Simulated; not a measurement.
# HoHgF4: a trial structure relaxed, part 2 of 3

Where does this trial cell of HoHgF4 go when cell and atoms are let free?

DFT PBE, scalar-relativistic, plane waves, PAW; 4f electrons in the core of a trivalent norm-conserving potential.

## 3. Coarse relaxation

Input file input.yaml:

```yaml
crystal:
  lattice:
    - [0.0, 3.5332825, 3.5332825]
    - [3.5332825, 0.0, 3.5332825]
    - [3.5332825, 3.5332825, 0.0]
  atoms:
    - { symbol: Ho, position: [0.75, 0.75, 0.75] }
    - { symbol: Hg, position: [0.0, 0.0, 0.0] }
    - { symbol: F, position: [0.37486205, 0.37486205, 0.87541384] }
    - { symbol: F, position: [0.87541384, 0.37486205, 0.37486205] }
    - { symbol: F, position: [0.37486205, 0.37486205, 0.37486205] }
    - { symbol: F, position: [0.37486205, 0.87541384, 0.37486205] }
basis:
  ecutwfc: 690
kpoints:
  mp_grid: { grid: [4, 4, 4] }
hamiltonian:
  xc: pbe
  pseudopotentials:
    kind: paw
    paw: { Ho: "pseudopotentials/pbe/nc/lanthanide_3plus/Ho.nc.paw" }
scf:
  occupations: { method: gaussian, width: 0.1 }
  lower_state_search: "off"
output:
  forces: true
  stress: true
  eigenvalues: true
relax:
  adjacent_minimum: "off"
  f_tol: 0.04
  max_steps: 70
  cell: { stress_tol: 0.4 }
```

The run is started by

```console
dft run input.yaml --threads 1 --pin off --max-ram 2560MiB --backend cpu --events-out ev --progress --plain --runs-dir out
```

The log of the run:

```text
Warning: RAYON_NUM_THREADS=1 ignored (pool sized by the plan → 1); use --threads N
Ho: read from a norm-conserving record beside PAW files; such a site has no one-centre terms, and under a hybrid no exact exchange with its core (scaled_semilocal), whatever hamiltonian.pseudopotentials.frozen_core_exchange says
Engine: dft, x86_64-unknown-linux-gnu
Pseudopotentials: kind: paw
Pseudopotential: Ho, nc, valence charge 11, recommended cutoff 680.284656 eV (normal), <dir>
Pseudopotential: Hg, paw, valence charge 20, recommended cutoff 420 eV (normal), Hg.paw
Pseudopotential: F, paw, valence charge 7, recommended cutoff 420 eV (normal), F.paw
Functional definition: PBE
  parameter kappa = 0.804
  parameter beta = 0.06672455060314922
  exchange = pbe_x(kappa = kappa, mu = beta*pi^2/3)
  correlation = pbe_c(beta = beta)
Crystal: 6 atoms, lattice volume = 88.220 Å³
Basis set: ecut = 690 eV, 3695 PW (Γ), exchange–correlation on 90×90×90 points (8 copies of the dense FFT grid, shifted against one another)
Bands: 36, of which v1, the nominal top of the filled ones, is band 30 counted from 1 (29 counted from 0)
Symmetry: 24 space group operations
Space group: F-43m (ITA 216), of the structure as read, at distance tolerance 4.5e-5 Å
k-points: 8 of 64 (time reversal used)
Non-local potential: Ho, projectors of the file, l = 0: 2, l = 1: 2, l = 2: 2, l = 3: 1
Non-local potential: Hg, projectors of the file, l = 0: 3, l = 1: 2, l = 2: 2, l = 3: 1
Non-local potential: F, projectors of the file, l = 0: 2, l = 1: 2, l = 2: 1
PAW form: soft (Blöchl's): semilocal exchange-correlation on the pseudo side does not see the compensation charge
PAW one-centre angular grid: Hg, 590 points (default); XC on 64 Gauss nodes
PAW one-centre angular grid: F, 110 points (default); XC on 64 Gauss nodes
Initial density: superposition of atomic densities (chi_scale 0.1, normalization cell, long waves kept (reshape's long-wave potential 0.02 eV rms))
Initial wavefunctions: pseudopotential atomic-orbital guess
Functional: x = pbe(κ = 0.804, μ = 0.2195149727645171), c = pbe(β = 0.06672455060314922)
SCF iter   1: F=—  HF=-18263.082443 eV  |F-HF|=—  |Δ(HF+E_count)|=         —  Δρ=3.90e-1  dr2=1.83e2  ethr=3.10e-3  ⟨swp⟩=6.0  Hψ=1167  notcnv=0
preconditioner: auto → Kerker (q_TF=auto, 2.551 Å⁻¹)  [metal: Δε(μ)=0.080 eV  Ē_g=9.413 eV  σ=0.100 eV  W_gap=0.43  n_scr=26 (ndim 8)  ℏωp=25.9 eV  f_vac=0.000  D(μ)=7.68/eV (n_scr^D=88)]
SCF iter   2: F=—  HF=-18248.841616 eV  |F-HF|=—  |Δ(HF+E_count)|=    1.42e1  Δρ=7.31e-2  dr2=6.79e0  ethr=3.10e-3  ⟨swp⟩=5.0  Hψ=726  notcnv=0  defer=3
SCF iter   3: F=—  HF=-18247.486443 eV  |F-HF|=—  |Δ(HF+E_count)|=    1.36e0  Δρ=3.58e-2  dr2=2.37e0  ethr=3.10e-3  ⟨swp⟩=2.1  Hψ=535  notcnv=0  defer=9
SCF iter   4: F=—  HF=-18246.734761 eV  |F-HF|=—  |Δ(HF+E_count)|=   7.52e-1  Δρ=9.39e-3  dr2=1.54e-1  ethr=3.10e-3  ⟨swp⟩=2.9  Hψ=517  notcnv=0  defer=9
SCF iter   5: F=—  HF=-18246.696417 eV  |F-HF|=—  |Δ(HF+E_count)|=   3.83e-2  Δρ=5.80e-3  dr2=1.57e-2  ethr=2.61e-4  ⟨swp⟩=1.6  Hψ=415  notcnv=0  defer=9
SCF iter   6: F=—  HF=-18246.698966 eV  |F-HF|=—  |Δ(HF+E_count)|=   2.55e-3  Δρ=4.54e-3  dr2=1.13e-2  ethr=2.66e-5  ⟨swp⟩=2.1  Hψ=424  notcnv=0  defer=9
SCF iter   7: F=—  HF=-18246.697360 eV  |F-HF|=—  |Δ(HF+E_count)|=   1.61e-3  Δρ=1.78e-3  dr2=2.28e-3  ethr=1.92e-5  ⟨swp⟩=1.1  Hψ=280  notcnv=0  defer=9
SCF iter   8: F=—  HF=-18246.697092 eV  |F-HF|=—  |Δ(HF+E_count)|=   2.68e-4  Δρ=6.16e-4  dr2=2.96e-4  ethr=3.87e-6  ⟨swp⟩=2.0  Hψ=397  notcnv=0  defer=9
SCF iter   9: F=—  HF=-18246.697070 eV  |F-HF|=—  |Δ(HF+E_count)|=   2.23e-5  Δρ=1.24e-4  dr2=1.35e-5  ethr=5.02e-7  ⟨swp⟩=1.9  Hψ=362  notcnv=0  defer=9
SCF iter  10: F=—  HF=-18246.697129 eV  |F-HF|=—  |Δ(HF+E_count)|=   5.95e-5  Δρ=3.94e-5  dr2=2.76e-6  ethr=2.29e-8  ⟨swp⟩=2.1  Hψ=442  notcnv=0  defer=9
SCF iter  11: F=—  HF=-18246.697129 eV  |F-HF|=—  |Δ(HF+E_count)|=   2.06e-7  Δρ=6.42e-5  dr2=3.22e-6  ethr=4.68e-9  ⟨swp⟩=2.2  Hψ=442  notcnv=0  defer=9
SCF iter  12: F=-18246.697128 eV  HF=-18246.697128 eV  |F-HF|=4.87e-8  |Δ(HF+E_count)|=   4.36e-7  Δρ=7.38e-6  dr2=5.69e-8  ethr=1.69e-10  ⟨swp⟩=13.2  Hψ=1467  notcnv=0
SCF 1 converged in 12 iterations: F = -18246.697128 eV  dr2 = 5.69e-8
relax step   1: F+E_penalty+E_count = -18246.69712837 eV  Δ(F+E_penalty+E_count) = +0.000e0 eV  max|allowed force component| = 1.222e-1 eV/Å  Δτ_max = 0.0000 Å  P = -6.390 GPa  Ω = 88.220 Å³  (12 SCF iters, dr2 threshold 1.00e-7 eV, accepted)
Crystal: 6 atoms, lattice volume = 76.015 Å³
Basis set: ecut = 690 eV, 3119 PW (Γ), exchange–correlation on 90×90×90 points (8 copies of the dense FFT grid, shifted against one another)
Initial density: handed on by an earlier stage of this run
Initial wavefunctions: those handed on with the density
iter 1 solved again at ethr=1.64e-3 eV; its pass at ethr=3.10e-3 eV (dr2=9.66e-1 eV) is discarded
SCF iter   1: F=—  HF=-18247.024327 eV  |F-HF|=—  |Δ(HF+E_count)|=         —  Δρ=2.64e-2  dr2=9.62e-1  ethr=1.64e-3  ⟨swp⟩=1.0  Hψ=1610  notcnv=0
preconditioner: auto → Kerker (q_TF=auto, 2.615 Å⁻¹)  [metal: Δε(μ)=0.029 eV  Ē_g=12.929 eV  σ=0.100 eV  W_gap=0.16  n_scr=14 (ndim 8)  ℏωp=29.8 eV  f_vac=0.000  D(μ)=11.21/eV (n_scr^D=168)]
SCF iter   2: F=—  HF=-18246.863683 eV  |F-HF|=—  |Δ(HF+E_count)|=   1.61e-1  Δρ=1.12e-2  dr2=2.67e-1  ethr=1.63e-3  ⟨swp⟩=2.0  Hψ=335  notcnv=0
SCF iter   3: F=—  HF=-18246.806264 eV  |F-HF|=—  |Δ(HF+E_count)|=   5.74e-2  Δρ=1.20e-2  dr2=4.21e-2  ethr=4.53e-4  ⟨swp⟩=3.0  Hψ=399  notcnv=0  defer=10
SCF iter   4: F=—  HF=-18246.807130 eV  |F-HF|=—  |Δ(HF+E_count)|=   8.65e-4  Δρ=9.81e-3  dr2=5.80e-2  ethr=7.14e-5  ⟨swp⟩=2.5  Hψ=454  notcnv=0  defer=10
SCF iter   5: F=—  HF=-18246.801751 eV  |F-HF|=—  |Δ(HF+E_count)|=   5.38e-3  Δρ=5.44e-3  dr2=2.05e-2  ethr=7.14e-5  ⟨swp⟩=1.0  Hψ=278  notcnv=0  defer=10
SCF iter   6: F=—  HF=-18246.799185 eV  |F-HF|=—  |Δ(HF+E_count)|=   2.57e-3  Δρ=1.17e-3  dr2=9.64e-4  ethr=3.48e-5  ⟨swp⟩=1.1  Hψ=280  notcnv=0  defer=10
SCF iter   7: F=—  HF=-18246.799080 eV  |F-HF|=—  |Δ(HF+E_count)|=   1.05e-4  Δρ=1.15e-4  dr2=9.95e-6  ethr=1.63e-6  ⟨swp⟩=1.5  Hψ=375  notcnv=0  defer=10
SCF iter   8: F=—  HF=-18246.799167 eV  |F-HF|=—  |Δ(HF+E_count)|=   8.64e-5  Δρ=1.09e-4  dr2=6.83e-6  ethr=1.69e-8  ⟨swp⟩=2.1  Hψ=459  notcnv=0  defer=10
SCF iter   9: F=—  HF=-18246.799166 eV  |F-HF|=—  |Δ(HF+E_count)|=   6.14e-7  Δρ=4.40e-5  dr2=1.23e-6  ethr=1.16e-8  ⟨swp⟩=1.0  Hψ=278  notcnv=0  defer=10
SCF iter  10: F=-18246.799166 eV  HF=-18246.799166 eV  |F-HF|=8.81e-8  |Δ(HF+E_count)|=   1.24e-7  Δρ=1.20e-5  dr2=1.02e-7  ethr=1.02e-9  ⟨swp⟩=9.9  Hψ=1136  notcnv=0
SCF 2 converged in 10 iterations: F = -18246.799166 eV  dr2 = 1.02e-7
relax step   2: F+E_penalty+E_count = -18246.79916601 eV  Δ(F+E_penalty+E_count) = -1.020e-1 eV  max|allowed force component| = 1.821e-1 eV/Å  Δτ_max = 0.0281 Å  P = +5.348 GPa  Ω = 76.015 Å³  energy of the carried Pulay correction = +4.586e-4 eV  (10 SCF iters, dr2 threshold 6.00e-7 eV, accepted)
Crystal: 6 atoms, lattice volume = 81.099 Å³
Basis set: ecut = 690 eV, 3383 PW (Γ), exchange–correlation on 90×90×90 points (8 copies of the dense FFT grid, shifted against one another)
iter 1 solved again at ethr=9.52e-4 eV; its pass at ethr=3.10e-3 eV (dr2=5.62e-1 eV) is discarded
SCF iter   1: F=—  HF=-18246.941188 eV  |F-HF|=—  |Δ(HF+E_count)|=         —  Δρ=2.18e-2  dr2=5.56e-1  ethr=9.52e-4  ⟨swp⟩=1.0  Hψ=1360  notcnv=0
preconditioner: auto → Kerker (q_TF=auto, 2.587 Å⁻¹)  [metal: Δε(μ)=0.038 eV  Ē_g=12.958 eV  σ=0.100 eV  W_gap=0.21  n_scr=26 (ndim 8)  ℏωp=28.9 eV  f_vac=0.000  D(μ)=9.64/eV (n_scr^D=136)]
SCF iter   2: F=—  HF=-18246.890020 eV  |F-HF|=—  |Δ(HF+E_count)|=   5.12e-2  Δρ=7.29e-3  dr2=7.53e-2  ethr=9.42e-4  ⟨swp⟩=2.0  Hψ=322  notcnv=0
SCF iter   3: F=—  HF=-18246.877737 eV  |F-HF|=—  |Δ(HF+E_count)|=   1.23e-2  Δρ=4.04e-3  dr2=1.65e-2  ethr=1.28e-4  ⟨swp⟩=1.0  Hψ=288  notcnv=0
SCF iter   4: F=—  HF=-18246.873365 eV  |F-HF|=—  |Δ(HF+E_count)|=   4.37e-3  Δρ=8.32e-4  dr2=3.94e-4  ethr=2.80e-5  ⟨swp⟩=2.4  Hψ=480  notcnv=0
SCF iter   5: F=—  HF=-18246.873492 eV  |F-HF|=—  |Δ(HF+E_count)|=   1.27e-4  Δρ=1.80e-4  dr2=2.62e-5  ethr=6.67e-7  ⟨swp⟩=2.2  Hψ=439  notcnv=0
SCF iter   6: F=—  HF=-18246.873499 eV  |F-HF|=—  |Δ(HF+E_count)|=   7.19e-6  Δρ=6.46e-5  dr2=2.66e-6  ethr=4.44e-8  ⟨swp⟩=2.5  Hψ=464  notcnv=0
SCF iter   7: F=-18246.873499 eV  HF=-18246.873500 eV  |F-HF|=2.30e-7  |Δ(HF+E_count)|=   2.13e-7  Δρ=2.38e-5  dr2=4.88e-7  ethr=1.02e-9  ⟨swp⟩=10.1  Hψ=1342  notcnv=0
SCF 3 converged in 7 iterations: F = -18246.873499 eV  dr2 = 4.88e-7
relax step   3: F+E_penalty+E_count = -18246.87349928 eV  Δ(F+E_penalty+E_count) = -7.433e-2 eV  max|allowed force component| = 2.003e-2 eV/Å  Δτ_max = 0.0175 Å  P = -0.827 GPa  Ω = 81.099 Å³  energy of the carried Pulay correction = +2.595e-4 eV  (7 SCF iters, dr2 threshold 6.00e-7 eV, accepted)
Crystal: 6 atoms, lattice volume = 80.353 Å³
Basis set: ecut = 690 eV, 3287 PW (Γ), exchange–correlation on 90×90×90 points (8 copies of the dense FFT grid, shifted against one another)
iter 1 solved again at ethr=1.45e-5 eV; its pass at ethr=3.10e-3 eV (dr2=8.56e-3 eV) is discarded
SCF iter   1: F=—  HF=-18246.876822 eV  |F-HF|=—  |Δ(HF+E_count)|=         —  Δρ=2.57e-3  dr2=8.11e-3  ethr=1.45e-5  ⟨swp⟩=2.4  Hψ=1262  notcnv=0
preconditioner: auto → Kerker (q_TF=auto, 2.591 Å⁻¹)  [metal: Δε(μ)=0.032 eV  Ē_g=12.875 eV  σ=0.100 eV  W_gap=0.18  n_scr=14 (ndim 8)  ℏωp=29.0 eV  f_vac=0.000  D(μ)=12.46/eV (n_scr^D=180)]
SCF iter   2: F=—  HF=-18246.875969 eV  |F-HF|=—  |Δ(HF+E_count)|=   8.53e-4  Δρ=9.23e-4  dr2=1.46e-3  ethr=1.37e-5  ⟨swp⟩=1.0  Hψ=288  notcnv=0
SCF iter   3: F=—  HF=-18246.875704 eV  |F-HF|=—  |Δ(HF+E_count)|=   2.65e-4  Δρ=4.67e-4  dr2=1.96e-4  ethr=2.47e-6  ⟨swp⟩=1.0  Hψ=288  notcnv=0
SCF iter   4: F=—  HF=-18246.875740 eV  |F-HF|=—  |Δ(HF+E_count)|=   3.58e-5  Δρ=8.76e-5  dr2=4.37e-6  ethr=3.32e-7  ⟨swp⟩=2.9  Hψ=487  notcnv=0
iter 5 did not close the SCF: its close was put off for the readings that it lacked (scf_convergence_deferred on its scf_iter line)
SCF iter   5: F=-18246.875741 eV  HF=-18246.875741 eV  |F-HF|=8.42e-8  |Δ(HF+E_count)|=   9.66e-7  Δρ=2.32e-5  dr2=2.37e-7  ethr=7.42e-9  ⟨swp⟩=2.4  Hψ=461  notcnv=0
SCF iter   6: F=-18246.875741 eV  HF=-18246.875741 eV  |F-HF|=5.88e-9  |Δ(HF+E_count)|=   2.53e-8  Δρ=4.20e-6  dr2=1.79e-8  ethr=4.02e-10  ⟨swp⟩=3.4  Hψ=1211  notcnv=0
SCF 4 converged in 6 iterations: F = -18246.875741 eV  dr2 = 1.79e-8
relax step   4: F+E_penalty+E_count = -18246.87574068 eV  Δ(F+E_penalty+E_count) = -2.241e-3 eV  max|allowed force component| = 3.379e-4 eV/Å  Δτ_max = 0.0020 Å  P = -0.061 GPa  Ω = 80.353 Å³  energy of the carried Pulay correction = +2.879e-4 eV  (6 SCF iters, dr2 threshold 6.00e-7 eV, accepted)
Initial wavefunctions: pseudopotential atomic-orbital guess (no wavefunctions were taken with the density)
iter 1 solved again at ethr=1.77e-7 eV; its pass at ethr=3.10e-3 eV (dr2=1.04e-4 eV) is discarded
SCF iter   1: F=—  HF=-18246.875325 eV  |F-HF|=—  |Δ(HF+E_count)|=         —  Δρ=5.39e-5  dr2=1.65e-7  ethr=1.77e-7  ⟨swp⟩=4.0  Hψ=1954  notcnv=0
preconditioner: auto → Kerker (q_TF=auto, 2.591 Å⁻¹)  [metal: Δε(μ)=0.032 eV  Ē_g=12.895 eV  σ=0.100 eV  W_gap=0.18  n_scr=14 (ndim 8)  ℏωp=29.0 eV  f_vac=0.000  D(μ)=12.59/eV (n_scr^D=180)]
SCF iter   2: F=—  HF=-18246.875436 eV  |F-HF|=—  |Δ(HF+E_count)|=   1.10e-4  Δρ=2.86e-5  dr2=5.12e-8  ethr=2.80e-10  ⟨swp⟩=3.1  Hψ=650  notcnv=0
iter 3 did not close the SCF: its close was put off for the readings that it lacked (scf_convergence_deferred on its scf_iter line)
SCF iter   3: F=-18246.875436 eV  HF=-18246.875436 eV  |F-HF|=5.97e-10  |Δ(HF+E_count)|=   2.79e-7  Δρ=1.73e-6  dr2=2.02e-9  ethr=8.68e-11  ⟨swp⟩=2.0  Hψ=459  notcnv=0
iter 4 did not close the SCF: its close was put off for the readings that it lacked (scf_convergence_deferred on its scf_iter line)
SCF iter   4: F=-18246.875436 eV  HF=-18246.875436 eV  |F-HF|=2.69e-10  |Δ(HF+E_count)|=  7.28e-12  Δρ=9.03e-7  dr2=7.29e-10  ethr=3.42e-12  ⟨swp⟩=2.0  Hψ=308  notcnv=0
iter 5 did not close the SCF: its close was put off for the readings that it lacked (scf_convergence_deferred on its scf_iter line)
SCF iter   5: F=-18246.875436 eV  HF=-18246.875436 eV  |F-HF|=0.00e0  |Δ(HF+E_count)|=  7.28e-11  Δρ=3.81e-7  dr2=3.76e-11  ethr=1.24e-12  ⟨swp⟩=2.0  Hψ=481  notcnv=0
SCF iter   6: F=-18246.875436 eV  HF=-18246.875436 eV  |F-HF|=7.28e-12  |Δ(HF+E_count)|=    0.00e0  Δρ=1.85e-7  dr2=1.40e-11  ethr=1.00e-12  ⟨swp⟩=3.0  Hψ=903  notcnv=0
SCF 5 converged in 6 iterations: F = -18246.875436 eV  dr2 = 1.40e-11
relax step   5: F+E_penalty+E_count = -18246.87543585 eV  Δ(F+E_penalty+E_count) = +3.048e-4 eV  max|allowed force component| = 3.627e-4 eV/Å  Δτ_max = 0.0000 Å  P = -0.057 GPa  Ω = 80.353 Å³  stress off target by 5.67e-2 GPa  SCF on the basis re-selected at this cell (its energy is not comparable with the rows above)  (6 SCF iters)
basis re-selected at this cell: Δ(F+E_penalty+E_count) = +3.048e-4 eV, ΔP = +0.004 GPa vs the last step (what re-selecting the basis moved, of the pressure what is left beyond the Pulay correction that the steps carried, after the strain that the cell walked since its last selection, with what the two solves' SCF thresholds leave and, on support functions, any second-order correction that the steps lacked; it is no measure of the basis error at this ecutwfc). This SCF's stress stands 5.67e-2 GPa from its target on what of the cell is left free (relax.cell.stress_tol is 4.00e-1 GPa) and its largest allowed force component is 3.63e-4 eV/Å (relax.f_tol is 4.00e-2 eV/Å): within both
SCF converged after 6 iterations
Free energy (F): -18246.875436 eV
Harris-Foulkes:  -18246.875436 eV  (|F-HF|=7.28e-12)
Internal energy: -18246.812465 eV  (E = F + TS)
E sigma→0 (E₀):  -18246.843950 eV
Entropy (-TS):   -0.062971 eV (-10.495 meV/atom)
Fermi energy:    8.793314 eV
--- Per-component energies (eV) ---
  E_band       = -597.235772
  E_kinetic    = 1714.338288
  E_local      = -4984.720878  (includes V_loc(G=0)·N_el)
  E_nonlocal   = 381.934963
  E_hartree    = 1934.743555
  E_xc         = -838.864875
  E_vxc        = -872.172687  (∫ρ·V_xc dr)
  E_paw        = -10745.666480  (= ΣΔE_a)
  E_vpaw       = -706.103330  (= ΣTr[D̂ρ^β])
  E_aug_tail   = 0.000853  (compensation charges beyond the density's cutoff)
  E_ewald      = -5708.577891
  E_smearing   = -0.062971  (= −TS)
  E_closure    = -0.000000  (closes the sum)
  Σ components = -18246.875436   (vs F -18246.875436, Δ=0.00e0)
--- Forces (eV/Å), atoms counted from 1 ---
  atom   1  Ho    -0.00000000     0.00000000     0.00000000
  atom   2  Hg    -0.00000000     0.00000000     0.00000000
  atom   3  F      0.00036272     0.00036272    -0.00036272
  atom   4  F     -0.00036272     0.00036272     0.00036272
  atom   5  F     -0.00036272    -0.00036272    -0.00036272
  atom   6  F      0.00036272    -0.00036272     0.00036272
  max |Σ_I F_I| component: 1.13e-16 eV/Å
--- Stress (GPa, compression-positive) ---
       -0.056695       0.000000       0.000000
        0.000000      -0.056695       0.000000
        0.000000      -0.000000      -0.056695
  P = ⅓ Tr σ = -0.0567 GPa (-0.567 kbar)
--- Band table (eV; the first three rows and the last of 8) ---
  k-point 0: bands = ["-104.8100", "-53.2621", "-53.2621", "-53.2621", "-40.6875", "-15.2992", "-15.2992", "-15.2992", "-12.6857", "-11.3785", "-11.3785", "-11.3785", "2.8722", "2.8722", "3.0731", "3.0731", "3.0731", "4.5106", "5.1569", "5.1569", "5.1569", "6.1584", "6.2005", "6.2005", "7.8958", "7.8958", "7.8958", "8.8434", "8.8434", "8.8434", "12.3848", "12.3848", "12.3848", "14.2088", "14.2088", "18.4890"]
  k-point 1: bands = ["-104.8100", "-53.2621", "-53.2621", "-53.2621", "-40.6872", "-15.3396", "-15.3003", "-15.3003", "-12.5130", "-11.5232", "-11.3839", "-11.3839", "2.9983", "2.9983", "3.0065", "3.0997", "3.0997", "4.3690", "5.0012", "5.2468", "5.2468", "6.2445", "6.2445", "7.2247", "7.5628", "7.5628", "7.9029", "8.6041", "8.7946", "8.7946", "11.8422", "12.5335", "12.5335", "13.9662", "13.9662", "16.4612"]
  k-point 2: bands = ["-104.8100", "-53.2622", "-53.2621", "-53.2621", "-40.6868", "-15.3769", "-15.3014", "-15.3014", "-12.2705", "-11.7419", "-11.3891", "-11.3891", "3.0629", "3.0629", "3.1276", "3.1726", "3.1726", "3.9929", "5.4123", "5.4123", "5.4180", "6.4504", "6.4504", "6.9890", "6.9890", "7.2139", "7.9100", "8.4456", "8.7624", "8.7624", "12.7153", "12.7153", "12.9518", "13.6794", "13.6794", "14.4649"]
  k-point 7: bands = ["-104.8100", "-53.2622", "-53.2621", "-53.2621", "-40.6866", "-15.3531", "-15.3272", "-15.3189", "-12.0254", "-11.9916", "-11.3974", "-11.3686", "2.9836", "3.1200", "3.1358", "3.1827", "3.3122", "4.1565", "5.0930", "5.6251", "5.8039", "6.5647", "6.6268", "6.6686", "6.7003", "7.3263", "7.5105", "8.4951", "8.5068", "8.8745", "12.0326", "13.1342", "13.3965", "13.5827", "14.3200", "15.0344"]
--- Relaxed structure (4 steps of the walk, 4 accepted, 1 SCFs on fresh bases) ---
  F+E_penalty+E_count = -18246.87543585 eV   max|allowed force component| = 3.627e-4 eV/Å   (the final SCF, on the basis selected at the relaxed cell)
  cell:  # Å, volume = 80.3531 Å³
    - [4.354081200328982e-34, 3.424975637441531, 3.424975637441531]
    - [3.424975637441531, -3.810021594730017e-34, 3.424975637441531]
    - [3.424975637441531, 3.424975637441531, -4.064790165629068e-34]
  atoms:
    - { symbol: Ho, position: [0.75, 0.75, 0.75] }
    - { symbol: Hg, position: [2.494653034632147e-17, 2.5764807909266035e-17, 2.54374968840882e-17] }
    - { symbol: F, position: [0.37588327601659427, 0.37588327601659427, 0.8723501719502174] }
    - { symbol: F, position: [0.8723501719502174, 0.37588327601659427, 0.3758832760165942] }
    - { symbol: F, position: [0.37588327601659427, 0.37588327601659427, 0.37588327601659427] }
    - { symbol: F, position: [0.37588327601659427, 0.8723501719502174, 0.3758832760165942] }
```

Run time: 30 s. Hardware: 1 thread of Intel Xeon at 2.70GHz, shared host; peak memory 0.41 GiB.

The steps of the relaxation:

| step | energy from step 1 (eV/cell) | largest force component (eV/Å) | pressure (GPa) | volume (Å³) |
| --- | --- | --- | --- | --- |
| 1 | 0.0000 | 0.1222 | -6.39 | 88.22 |
| 2 | -0.1020 | 0.1821 | 5.35 | 76.01 |
| 3 | -0.1764 | 0.0200 | -0.83 | 81.10 |
| 4 | -0.1786 | 0.0003 | -0.06 | 80.35 |
| 5 | -0.1783 | 0.0004 | -0.06 | 80.35 |

Step 1 is the start. Step 5 repeats the geometry before it on a plane-wave basis chosen anew for that cell, so its energy need not be comparable with the rows above.

Lengths and angles in the start's conventional setting:

|  | before | after | change |
| --- | --- | --- | --- |
| a (Å) | 7.067 | 6.850 | -3.1 % |
| b (Å) | 7.067 | 6.850 | -3.1 % |
| c (Å) | 7.067 | 6.850 | -3.1 % |
| volume (Å³/atom) | 14.70 | 13.39 | -8.9 % |
| shortest distance (Å) | 2.496 | 2.405 | -3.6 % |
| space group (0.01 Å) | F-43m | F-43m | same |

The run keeps the 24 symmetry operations of the start, so it could not have lowered the symmetry.

(Continued in part 3 of 3.)
